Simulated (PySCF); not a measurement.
# C₄H₂ClNO: electronic structure in real space, part 4 of 4

For C₄H₂ClNO, the scripts below localise its valence orbitals, see where an electron leaves and enters, compute its lowest excited states and measure its response to a uniform field.

PySCF 2.14.0; Gaussian basis, gas phase.

### Step 8. Response to an electric field (CAM-B3LYP/aug-cc-pvdz)

Input file input.py:

```python
import numpy as np
from pyscf import gto, scf, dft
from pyscf.scf import atom_ks, atom_hf
from scipy.linalg import block_diag

def solve(mol, dm0=None, hcore=None):
    mf = (dft.UKS if mol.spin else dft.RKS)(mol, xc='camb3lyp')
    mf.grids.level = 3
    mf = mf.density_fit(auxbasis='def2-universal-jkfit')
    mf.conv_tol, mf.max_cycle = 1e-8, 80
    if hcore is not None:
        mf.get_hcore = lambda *args: hcore
    mf.kernel(dm0)
    if not mf.converged:
        mf = mf.newton().run(mf.mo_coeff, mf.mo_occ, max_cycle=30)
    assert mf.converged, 'SCF not converged'
    return mf

mol = gto.M(atom='''
N     -1.43804    -2.35166    -0.26189
C     -1.05444    -1.29927    -0.02466
C     -0.53911    -0.02798     0.31183
C     -1.25826     1.02277    -0.00187
O     -1.92429     1.92957    -0.25445
C      0.83310     0.04682     0.91380
Cl     2.09321     0.14657    -0.37325
H      0.94632     0.93494     1.53299
H      1.04195    -0.85552     1.48642
''', basis='aug-cc-pvdz', charge=0, spin=0, verbose=4)
field = np.array([0.0, 0.004, 0.0])  # atomic units
mol.set_common_orig(mol.atom_charges() @ mol.atom_coords() / mol.atom_charges().sum())
mf = solve(mol)
out = dict(dm0=mf.make_rdm1(), d0=mf.dip_moment(unit='AU'), e0=mf.e_tot)
for name, sign in (('p', 1), ('m', -1)):
    h = mf.get_hcore() + sign * np.einsum('x,xij->ij', field, mol.intor('int1e_r'))
    mi = solve(mol, mf.make_rdm1(), h)
    out.update({'dm' + name: mi.make_rdm1(), 'd' + name: mi.dip_moment(unit='AU'), 'e' + name: mi.e_tot})
# spherically averaged free atoms, for the promolecule
atm = atom_ks.get_atm_nrks(mol, xc='camb3lyp')
pro = block_diag(*[(atm[a[0]][2] * atm[a[0]][3]) @ atm[a[0]][2].T for a in mol._atom])
np.savez('result.npz', pro=pro, **out)
```

The run is started by

```bash
OMP_NUM_THREADS=1 python input.py
```

What it wrote:

```text
[ENV] PYSCF_TMPDIR <dir>
[ENV] PYSCF_MAX_MEMORY 1375
[INPUT] verbose = 4
[INPUT] num. atoms = 9
[INPUT] num. electrons = 58
[INPUT] charge = 0
[INPUT] spin (= nelec alpha-beta = 2S) = 0
[INPUT] symmetry False subgroup None
[INPUT] Mole.unit = angstrom
[INPUT] Symbol           X                Y                Z      unit          X                Y                Z       unit  Magmom
[INPUT]  1 N     -1.438040000000  -2.351660000000  -0.261890000000 AA   -2.717501756170  -4.443993338095  -0.494900374762 Bohr   0.0
[INPUT]  2 C     -1.054440000000  -1.299270000000  -0.024660000000 AA   -1.992602814786  -2.455264461864  -0.046600646232 Bohr   0.0
[INPUT]  3 C     -0.539110000000  -0.027980000000   0.311830000000 AA   -1.018770251014  -0.052874536965   0.589273297423 Bohr   0.0
[INPUT]  4 C     -1.258260000000   1.022770000000  -0.001870000000 AA   -2.377766793495   1.932755188421  -0.003533787853 Bohr   0.0
[INPUT]  5 O     -1.924290000000   1.929570000000  -0.254450000000 AA   -3.636381084239   3.646358838177  -0.480840812396 Bohr   0.0
[INPUT]  6 C      0.833100000000   0.046820000000   0.913800000000 AA    1.574330834375   0.088476977152   1.726831732628 Bohr   0.0
[INPUT]  7 Cl     2.093210000000   0.146570000000  -0.373250000000 AA    3.955593621201   0.276977158078  -0.705340275994 Bohr   0.0
[INPUT]  8 H      0.946320000000   0.934940000000   1.532990000000 AA    1.788285626198   1.766780542901   2.896931251697 Bohr   0.0
[INPUT]  9 H      1.041950000000  -0.855520000000   1.486420000000 AA    1.969000135491  -1.616698494088   2.808926706076 Bohr   0.0

nuclear repulsion = 295.878657252242
number of shells = 66
number of NR pGTOs = 282
number of NR cGTOs = 183
basis = aug-cc-pvdz
ecp = {}

******** <class 'pyscf.df.df_jk.DFRKS'> ********
method = DFRKS
initial guess = minao
damping factor = 0
level_shift factor = 0
DIIS = <class 'pyscf.scf.diis.CDIIS'>
diis_start_cycle = 1
diis_space = 8
diis_damp = 0
SCF conv_tol = 1e-08
SCF conv_tol_grad = None
SCF max_cycles = 80
direct_scf = False
XC library pyscf.dft.libxc version 7.0.0
    S. Lehtola, C. Steigemann, M. J.T. Oliveira, and M. A.L. Marques.,  SoftwareX 7, 1–5 (2018)
XC functionals = camb3lyp
    T. Yanai, D. P. Tew, and N. C. Handy.,  Chem. Phys. Lett. 393, 51 (2004)
radial grids:
    Treutler-Ahlrichs [JCP 102, 346 (1995); DOI:10.1063/1.469408] (M4) radial grids

becke partition: Becke, JCP 88, 2547 (1988); DOI:10.1063/1.454033
pruning grids: <function nwchem_prune at 0x76c85857df80>
grids dens level: 3
symmetrized grids: False
atomic radii adjust function: <function treutler_atomic_radii_adjust at 0x76c85857e480>
small_rho_cutoff = 0
Set gradient conv threshold to 0.0001
Initial guess from minao.
tot grids = 122952
******** <class 'pyscf.df.df.DF'> ********
auxbasis = def2-universal-jkfit
******** <class 'pyscf.df.df.DF'> ********
auxbasis = auxmol.basis = def2-universal-jkfit
init E= -744.903003369241
  HOMO = -0.264016692582617  LUMO = -0.0838112135648728  gap/eV = 4.90364
cycle= 1 E= -743.480960662882  delta_E= 1.42  |g|= 0.875  |ddm|= 9.62
  HOMO = -0.328842336475189  LUMO = -0.1188040720566  gap/eV = 5.71543
cycle= 2 E= -743.041119092103  delta_E= 0.44  |g|= 1.77  |ddm|= 4.63
  HOMO = -0.336900456998067  LUMO = -0.0757786388800459  gap/eV = 7.10549
cycle= 3 E= -743.662136086813  delta_E= -0.621  |g|= 0.135  |ddm|= 3.56
  HOMO = -0.339109342777562  LUMO = -0.0475364419708848  gap/eV = 7.93410
cycle= 4 E= -743.665917344648  delta_E= -0.00378  |g|= 0.0662  |ddm|= 0.364
  HOMO = -0.338325156438972  LUMO = -0.0503576014355862  gap/eV = 7.83600
cycle= 5 E= -743.666894616578  delta_E= -0.000977  |g|= 0.019  |ddm|= 0.106
  HOMO = -0.338520339511473  LUMO = -0.049543785177816  gap/eV = 7.86345
cycle= 6 E= -743.666965326113  delta_E= -7.07e-05  |g|= 0.00829  |ddm|= 0.0648
  HOMO = -0.338647992062043  LUMO = -0.0493954348555556  gap/eV = 7.87096
cycle= 7 E= -743.666982586815  delta_E= -1.73e-05  |g|= 0.00156  |ddm|= 0.0187
  HOMO = -0.33860181649815  LUMO = -0.0493365605384466  gap/eV = 7.87131
cycle= 8 E= -743.666983723411  delta_E= -1.14e-06  |g|= 0.000734  |ddm|= 0.00633
  HOMO = -0.338654410979601  LUMO = -0.0493071736382937  gap/eV = 7.87354
cycle= 9 E= -743.666983921184  delta_E= -1.98e-07  |g|= 0.000239  |ddm|= 0.00216
  HOMO = -0.33865365872133  LUMO = -0.0492883607421533  gap/eV = 7.87403
cycle= 10 E= -743.666983943691  delta_E= -2.25e-08  |g|= 9.22e-05  |ddm|= 0.000758
  HOMO = -0.338653638122886  LUMO = -0.0492784301523641  gap/eV = 7.87430
cycle= 11 E= -743.666983947516  delta_E= -3.82e-09  |g|= 2.43e-05  |ddm|= 0.000323
  HOMO = -0.33865478350502  LUMO = -0.0492814740661234  gap/eV = 7.87425
Extra cycle  E= -743.666983947695  delta_E= -1.79e-10  |g|= 3.1e-05  |ddm|= 0.000153
converged SCF energy = -743.666983947695
Dipole moment(X, Y, Z, A.U.):  0.26877,  1.11990,  0.88161

******** <class 'pyscf.df.df_jk.DFRKS'> ********
method = DFRKS
initial guess = minao
damping factor = 0
level_shift factor = 0
DIIS = <class 'pyscf.scf.diis.CDIIS'>
diis_start_cycle = 1
diis_space = 8
diis_damp = 0
SCF conv_tol = 1e-08
SCF conv_tol_grad = None
SCF max_cycles = 80
direct_scf = False
XC library pyscf.dft.libxc version 7.0.0
    S. Lehtola, C. Steigemann, M. J.T. Oliveira, and M. A.L. Marques.,  SoftwareX 7, 1–5 (2018)
XC functionals = camb3lyp
    T. Yanai, D. P. Tew, and N. C. Handy.,  Chem. Phys. Lett. 393, 51 (2004)
radial grids:
    Treutler-Ahlrichs [JCP 102, 346 (1995); DOI:10.1063/1.469408] (M4) radial grids

becke partition: Becke, JCP 88, 2547 (1988); DOI:10.1063/1.454033
pruning grids: <function nwchem_prune at 0x76c85857df80>
grids dens level: 3
symmetrized grids: False
atomic radii adjust function: <function treutler_atomic_radii_adjust at 0x76c85857e480>
small_rho_cutoff = 0
Overwritten attributes  get_hcore  of <class 'pyscf.df.df_jk.DFRKS'>
Set gradient conv threshold to 0.0001
tot grids = 122952
******** <class 'pyscf.df.df.DF'> ********
auxbasis = def2-universal-jkfit
******** <class 'pyscf.df.df.DF'> ********
auxbasis = auxmol.basis = def2-universal-jkfit
init E= -743.67146356271
  HOMO = -0.339071548743367  LUMO = -0.0432462054102327  gap/eV = 8.04982
cycle= 1 E= -743.671801853138  delta_E= -0.000338  |g|= 0.0361  |ddm|= 0.266
  HOMO = -0.339586095863019  LUMO = -0.0508724469977753  gap/eV = 7.85630
cycle= 2 E= -743.671459689703  delta_E= 0.000342  |g|= 0.0554  |ddm|= 0.215
  HOMO = -0.339656259495691  LUMO = -0.0476528907986178  gap/eV = 7.94582
cycle= 3 E= -743.672099595976  delta_E= -0.00064  |g|= 0.00556  |ddm|= 0.106
  HOMO = -0.339657113620013  LUMO = -0.047298931914062  gap/eV = 7.95547
cycle= 4 E= -743.672106712649  delta_E= -7.12e-06  |g|= 0.00113  |ddm|= 0.0119
  HOMO = -0.339622497107827  LUMO = -0.0474027507289883  gap/eV = 7.95170
cycle= 5 E= -743.672107003596  delta_E= -2.91e-07  |g|= 0.00058  |ddm|= 0.00346
  HOMO = -0.339651822710818  LUMO = -0.0474360918713779  gap/eV = 7.95160
cycle= 6 E= -743.672107074516  delta_E= -7.09e-08  |g|= 0.000366  |ddm|= 0.0017
  HOMO = -0.339650633952696  LUMO = -0.0474321754281966  gap/eV = 7.95167
cycle= 7 E= -743.672107103403  delta_E= -2.89e-08  |g|= 6.82e-05  |ddm|= 0.000796
  HOMO = -0.33964761610668  LUMO = -0.0474359930766299  gap/eV = 7.95148
cycle= 8 E= -743.67210710492  delta_E= -1.52e-09  |g|= 2.36e-05  |ddm|= 0.000191
  HOMO = -0.33964909549659  LUMO = -0.0474410984136808  gap/eV = 7.95138
Extra cycle  E= -743.672107105074  delta_E= -1.54e-10  |g|= 2.14e-05  |ddm|= 0.000105
converged SCF energy = -743.672107105074
Dipole moment(X, Y, Z, A.U.):  0.25601,  1.44187,  0.88087

******** <class 'pyscf.df.df_jk.DFRKS'> ********
method = DFRKS
initial guess = minao
damping factor = 0
level_shift factor = 0
DIIS = <class 'pyscf.scf.diis.CDIIS'>
diis_start_cycle = 1
...
cycle= 7 E= 241.600646214286  delta_E= -1.13e-06  |g|=    0  |ddm|= 0.00164
cycle= 8 E= 241.600646200147  delta_E= -1.41e-08  |g|=    0  |ddm|= 0.000411
cycle= 9 E= 241.600646182512  delta_E= -1.76e-08  |g|=    0  |ddm|= 0.000205
cycle= 10 E= 241.60064618229  delta_E= -2.22e-10  |g|=    0  |ddm|= 5.14e-05
Extra cycle  E= 241.600646182166  delta_E= -1.25e-10  |g|=    0  |ddm|= 3.85e-05
Atomic HF for atom  N  converged. SCF energy = 241.600646182166

******** <class 'pyscf.scf.atom_ks.AtomSphAverageRKS'> ********
method = AtomSphAverageRKS
initial guess = vsap
damping factor = 0
level_shift factor = 0
diis_start_cycle = 1
diis_space = 12
SCF conv_tol = 1e-09
SCF conv_tol_grad = None
SCF max_cycles = 50
direct_scf = True
direct_scf_tol = 1e-13
XC library pyscf.dft.libxc version 7.0.0
    S. Lehtola, C. Steigemann, M. J.T. Oliveira, and M. A.L. Marques.,  SoftwareX 7, 1–5 (2018)
XC functionals = camb3lyp
    T. Yanai, D. P. Tew, and N. C. Handy.,  Chem. Phys. Lett. 393, 51 (2004)
radial grids:
    Treutler-Ahlrichs [JCP 102, 346 (1995); DOI:10.1063/1.469408] (M4) radial grids

becke partition: Becke, JCP 88, 2547 (1988); DOI:10.1063/1.454033
pruning grids: <function nwchem_prune at 0x76c85857df80>
grids dens level: 3
symmetrized grids: False
atomic radii adjust function: <function treutler_atomic_radii_adjust at 0x76c85857e480>
User specified grid scheme (100, 434)
small_rho_cutoff = 0
Set gradient conv threshold to 3.16228e-05
tot grids = 24752
init E= 258.312436831747
cycle= 1 E= 258.264008494345  delta_E= -0.0484  |g|=    0  |ddm|= 0.604
cycle= 2 E= 258.250292116604  delta_E= -0.0137  |g|=    0  |ddm|= 0.395
cycle= 3 E= 258.239222789633  delta_E= -0.0111  |g|=    0  |ddm|= 0.195
cycle= 4 E= 258.238772698903  delta_E= -0.00045  |g|=    0  |ddm|= 0.0674
cycle= 5 E= 258.238476030473  delta_E= -0.000297  |g|=    0  |ddm|= 0.0334
cycle= 6 E= 258.238461347001  delta_E= -1.47e-05  |g|=    0  |ddm|= 0.012
cycle= 7 E= 258.238451927672  delta_E= -9.42e-06  |g|=    0  |ddm|= 0.00599
cycle= 8 E= 258.238451450714  delta_E= -4.77e-07  |g|=    0  |ddm|= 0.00216
cycle= 9 E= 258.238451146152  delta_E= -3.05e-07  |g|=    0  |ddm|= 0.00108
cycle= 10 E= 258.238451130674  delta_E= -1.55e-08  |g|=    0  |ddm|= 0.000388
cycle= 11 E= 258.238451120798  delta_E= -9.88e-09  |g|=    0  |ddm|= 0.000194
cycle= 12 E= 258.238451120296  delta_E= -5.02e-10  |g|=    0  |ddm|= 6.99e-05
Extra cycle  E= 258.23845112009  delta_E= -2.06e-10  |g|=    0  |ddm|= 4.47e-05
Atomic HF for atom  C  converged. SCF energy = 258.23845112009

******** <class 'pyscf.scf.atom_ks.AtomSphAverageRKS'> ********
method = AtomSphAverageRKS
initial guess = vsap
damping factor = 0
level_shift factor = 0
diis_start_cycle = 1
diis_space = 12
SCF conv_tol = 1e-09
SCF conv_tol_grad = None
SCF max_cycles = 50
direct_scf = True
direct_scf_tol = 1e-13
XC library pyscf.dft.libxc version 7.0.0
    S. Lehtola, C. Steigemann, M. J.T. Oliveira, and M. A.L. Marques.,  SoftwareX 7, 1–5 (2018)
XC functionals = camb3lyp
    T. Yanai, D. P. Tew, and N. C. Handy.,  Chem. Phys. Lett. 393, 51 (2004)
radial grids:
    Treutler-Ahlrichs [JCP 102, 346 (1995); DOI:10.1063/1.469408] (M4) radial grids

becke partition: Becke, JCP 88, 2547 (1988); DOI:10.1063/1.454033
pruning grids: <function nwchem_prune at 0x76c85857df80>
grids dens level: 3
symmetrized grids: False
atomic radii adjust function: <function treutler_atomic_radii_adjust at 0x76c85857e480>
User specified grid scheme (100, 434)
small_rho_cutoff = 0
Set gradient conv threshold to 3.16228e-05
tot grids = 24752
init E= 221.072846496004
cycle= 1 E= 221.071779764895  delta_E= -0.00107  |g|=    0  |ddm|= 0.0951
cycle= 2 E= 221.071516677099  delta_E= -0.000263  |g|=    0  |ddm|= 0.0663
cycle= 3 E= 221.070895249189  delta_E= -0.000621  |g|=    0  |ddm|= 0.0334
cycle= 4 E= 221.070893338712  delta_E= -1.91e-06  |g|=    0  |ddm|= 0.00559
cycle= 5 E= 221.070888994429  delta_E= -4.34e-06  |g|=    0  |ddm|= 0.0028
cycle= 6 E= 221.070888980943  delta_E= -1.35e-08  |g|=    0  |ddm|= 0.000471
cycle= 7 E= 221.070888950272  delta_E= -3.07e-08  |g|=    0  |ddm|= 0.000235
cycle= 8 E= 221.070888950178  delta_E= -9.4e-11  |g|=    0  |ddm|= 3.94e-05
Extra cycle  E= 221.070888950113  delta_E= -6.51e-11  |g|=    0  |ddm|= 3.28e-05
Atomic HF for atom  O  converged. SCF energy = 221.070888950113

******** <class 'pyscf.scf.atom_ks.AtomSphAverageRKS'> ********
method = AtomSphAverageRKS
initial guess = vsap
damping factor = 0
level_shift factor = 0
diis_start_cycle = 1
diis_space = 12
SCF conv_tol = 1e-09
SCF conv_tol_grad = None
SCF max_cycles = 50
direct_scf = True
direct_scf_tol = 1e-13
XC library pyscf.dft.libxc version 7.0.0
    S. Lehtola, C. Steigemann, M. J.T. Oliveira, and M. A.L. Marques.,  SoftwareX 7, 1–5 (2018)
XC functionals = camb3lyp
    T. Yanai, D. P. Tew, and N. C. Handy.,  Chem. Phys. Lett. 393, 51 (2004)
radial grids:
    Treutler-Ahlrichs [JCP 102, 346 (1995); DOI:10.1063/1.469408] (M4) radial grids

becke partition: Becke, JCP 88, 2547 (1988); DOI:10.1063/1.454033
pruning grids: <function nwchem_prune at 0x76c85857df80>
grids dens level: 3
symmetrized grids: False
atomic radii adjust function: <function treutler_atomic_radii_adjust at 0x76c85857e480>
User specified grid scheme (100, 434)
small_rho_cutoff = 0
Set gradient conv threshold to 3.16228e-05
tot grids = 23744
init E= -164.181386906389
cycle= 1 E= -164.182780347984  delta_E= -0.00139  |g|=    0  |ddm|= 0.0891
cycle= 2 E= -164.182922269282  delta_E= -0.000142  |g|=    0  |ddm|= 0.0437
cycle= 3 E= -164.182968857047  delta_E= -4.66e-05  |g|=    0  |ddm|= 0.0212
cycle= 4 E= -164.182976768379  delta_E= -7.91e-06  |g|=    0  |ddm|= 0.0101
cycle= 5 E= -164.182979466502  delta_E= -2.7e-06  |g|=    0  |ddm|= 0.00503
cycle= 6 E= -164.182979882565  delta_E= -4.16e-07  |g|=    0  |ddm|= 0.00231
cycle= 7 E= -164.182980024405  delta_E= -1.42e-07  |g|=    0  |ddm|= 0.00116
cycle= 8 E= -164.182980046262  delta_E= -2.19e-08  |g|=    0  |ddm|= 0.00053
cycle= 9 E= -164.182980053712  delta_E= -7.45e-09  |g|=    0  |ddm|= 0.000265
cycle= 10 E= -164.182980054859  delta_E= -1.15e-09  |g|=    0  |ddm|= 0.000121
cycle= 11 E= -164.182980055325  delta_E= -4.65e-10  |g|=    0  |ddm|= 3.61e-05
Extra cycle  E= -164.182980055334  delta_E= -8.87e-12  |g|=    0  |ddm|= 1.02e-05
Atomic HF for atom  Cl  converged. SCF energy = -164.182980055334

******** <class 'pyscf.scf.atom_ks.AtomSphAverageRKS'> ********
method = AtomSphAverageRKS
initial guess = vsap
damping factor = 0
level_shift factor = 0
diis_start_cycle = 1
diis_space = 12
SCF conv_tol = 1e-09
SCF conv_tol_grad = None
SCF max_cycles = 50
direct_scf = True
direct_scf_tol = 1e-13
XC library pyscf.dft.libxc version 7.0.0
    S. Lehtola, C. Steigemann, M. J.T. Oliveira, and M. A.L. Marques.,  SoftwareX 7, 1–5 (2018)
XC functionals = camb3lyp
    T. Yanai, D. P. Tew, and N. C. Handy.,  Chem. Phys. Lett. 393, 51 (2004)
radial grids:
    Treutler-Ahlrichs [JCP 102, 346 (1995); DOI:10.1063/1.469408] (M4) radial grids

becke partition: Becke, JCP 88, 2547 (1988); DOI:10.1063/1.454033
pruning grids: <function nwchem_prune at 0x76c85857df80>
grids dens level: 3
symmetrized grids: False
atomic radii adjust function: <function treutler_atomic_radii_adjust at 0x76c85857e480>
User specified grid scheme (100, 434)
small_rho_cutoff = 0
Set gradient conv threshold to 3.16228e-05
tot grids = 26240
init E= 295.480990489784
cycle= 1 E= 295.465129449162  delta_E= -0.0159  |g|=    0  |ddm|= 0.249
cycle= 2 E= 295.46503921977  delta_E= -9.02e-05  |g|=    0  |ddm|= 0.0248
cycle= 3 E= 295.465038391262  delta_E= -8.29e-07  |g|=    0  |ddm|= 0.00268
cycle= 4 E= 295.465038377007  delta_E= -1.43e-08  |g|=    0  |ddm|= 0.000384
cycle= 5 E= 295.465038376725  delta_E= -2.82e-10  |g|=    0  |ddm|= 5.37e-05
Extra cycle  E= 295.465038376719  delta_E= -5.68e-12  |g|=    0  |ddm|= 7.66e-06
Atomic HF for atom  H  converged. SCF energy = 295.465038376719
```

It took 67 s on 1 thread of Intel Xeon Platinum 8375C at 2.90GHz (Ice Lake), shared host; peak memory 0.99 GiB.

### Step 9. Analysis of result.npz

Change of the density in a field of 0.21 V/Å.

The induced dipole is 0.82 D (along the field); α along this axis, from the fields in both directions, is 80 bohr³ (11.9 Å³).

### Step 10. Summary of results

What follows sums up all 4 parts.

| quantity | value |
| --- | --- |
| localised occupied orbitals above −45 eV (B3LYP/def2-tzvp) | 18 |
| vertical ionisation energy (wB97X/6-311+g**) | 10.16 eV |
| vertical electron affinity (wB97X/6-311+g**) | 0.52 eV |
| lowest singlet excitation (B3LYP/6-31g*) | 3.43 eV |
| polarisability along the field (CAM-B3LYP/aug-cc-pvdz) | 80.3 bohr³ |

In words: The ionisation energy from two SCF runs, 10.16 eV, lies 0.1 eV below −ε(HOMO) = 10.21 eV of the same level, wB97X/6-311+g**. All values hold at the given geometry, in the gas phase.
